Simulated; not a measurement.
**Taking charge from the 4p level of Kr⁺ in fractions**

What happens to E and to the 4p eigenvalue of Kr⁺ when a fraction of an electron is removed? The exact functional would give straight lines between whole numbers for a frontier level.

Program: a radial shooting solver on a logarithmic mesh, Libxc functionals. Level of theory: Dirac Kohn-Sham, LDA (Slater exchange, Perdew-Wang correlation), spin-unpolarised, spherical densities, finite nucleus. These are calculated values, not measurements, unless marked.

## 1. What is computed

```
element            : krypton (Z = 36)
charge             : +1
electrons          : 35
configuration      : [Ar] 3d10 4s2 4p(1/2: 2, 3/2: 3)
nuclear rms radius : 4.1884 fm
```

A shell typed twice in an input gives the lower j, then the higher j.

## 2. Start: [Ar] 3d10 4s2 4p(1/2: 2, 3/2: 3)

Settings of this run:

```text
Z 36
configuration [Ar] 3d10 4s2 4p2 4p3
relativity Dirac
functional lda,pw
spin unpolarised
j_filling energy
nucleus finite rms 4.1884 fm
c 137.035999084
```

## 3. 0.1 electron removed from 4p

Settings, as their differences from step 2:

```diff
@@ -1,3 +1,3 @@
 Z 36
-configuration [Ar] 3d10 4s2 4p2 4p3
+configuration [Ar] 3d10 4s2 4p2 4p2.9
 relativity Dirac
```

## 4. 0.2 electron removed from 4p

Settings, as their differences from step 3:

```diff
@@ -1,3 +1,3 @@
 Z 36
-configuration [Ar] 3d10 4s2 4p2 4p2.9
+configuration [Ar] 3d10 4s2 4p2 4p2.8
 relativity Dirac
```

## 5. 0.3 electron removed from 4p

Settings, as their differences from step 4:

```diff
@@ -1,3 +1,3 @@
 Z 36
-configuration [Ar] 3d10 4s2 4p2 4p2.8
+configuration [Ar] 3d10 4s2 4p2 4p2.7
 relativity Dirac
```

## 6. 0.4 electron removed from 4p

Settings, as their differences from step 5:

```diff
@@ -1,3 +1,3 @@
 Z 36
-configuration [Ar] 3d10 4s2 4p2 4p2.7
+configuration [Ar] 3d10 4s2 4p2 4p2.6
 relativity Dirac
```

## 7. 0.5 electron removed from 4p

Settings, as their differences from step 6:

```diff
@@ -1,3 +1,3 @@
 Z 36
-configuration [Ar] 3d10 4s2 4p2 4p2.6
+configuration [Ar] 3d10 4s2 4p2 4p2.5
 relativity Dirac
```

## 8. 0.6 electron removed from 4p

Settings, as their differences from step 7:

```diff
@@ -1,3 +1,3 @@
 Z 36
-configuration [Ar] 3d10 4s2 4p2 4p2.5
+configuration [Ar] 3d10 4s2 4p2 4p2.4
 relativity Dirac
```

## 9. 0.7 electron removed from 4p

Settings, as their differences from step 8:

```diff
@@ -1,3 +1,3 @@
 Z 36
-configuration [Ar] 3d10 4s2 4p2 4p2.4
+configuration [Ar] 3d10 4s2 4p2 4p2.3
 relativity Dirac
```

## 10. 0.8 electron removed from 4p

Settings, as their differences from step 9:

```diff
@@ -1,3 +1,3 @@
 Z 36
-configuration [Ar] 3d10 4s2 4p2 4p2.3
+configuration [Ar] 3d10 4s2 4p2 4p2.2
 relativity Dirac
```

## 11. 0.9 electron removed from 4p

Settings, as their differences from step 10:

```diff
@@ -1,3 +1,3 @@
 Z 36
-configuration [Ar] 3d10 4s2 4p2 4p2.2
+configuration [Ar] 3d10 4s2 4p2 4p2.1
 relativity Dirac
```

## 12. 1 electron removed from 4p

Settings, as their differences from step 11:

```diff
@@ -1,3 +1,3 @@
 Z 36
-configuration [Ar] 3d10 4s2 4p2 4p2.1
+configuration [Ar] 3d10 4s2 4p2 4p2
 relativity Dirac
```

Before running it: what results should come out? Wanted: for each run, removed; E − E(0); eigenvalue; E minus straight line.

As calculated:

```csv
removed (e),E − E(0) (eV),eigenvalue (eV),E minus straight line (eV)
0,0.000,-19.430,0.000
0.1,1.998,-20.522,-0.507
0.2,4.105,-21.626,-0.904
0.3,6.323,-22.740,-1.190
0.4,8.653,-23.865,-1.364
0.5,11.096,-25.000,-1.425
0.6,13.653,-26.145,-1.372
0.7,16.326,-27.301,-1.204
0.8,19.114,-28.466,-0.920
0.9,22.019,-29.641,-0.519
1,25.042,-30.825,0.000
```

What this shows: Removing the whole electron costs 25.042 eV, against 19.430 eV from minus the starting eigenvalue. Slater's transition state, half an electron removed, gives 25.000 eV. The trapezoid integral of minus the eigenvalue gives 25.043 eV over the range, against 25.042 eV from the energies (Janak's theorem). The eigenvalue moves by 11.4 eV per electron. E bends below the straight line by 1.42 eV at 0.5 electron removed: the delocalisation error of the functional. NIST lists 24.360 eV (measured) for the ionisation energy of Kr⁺.

**Sources of the measured values.**

From NIST: ionisation energy of Kr⁺ 24.3598 eV.

Cost: 11 timed runs behind this needed 0.07 s of wall time each, on one thread (processor not recorded).
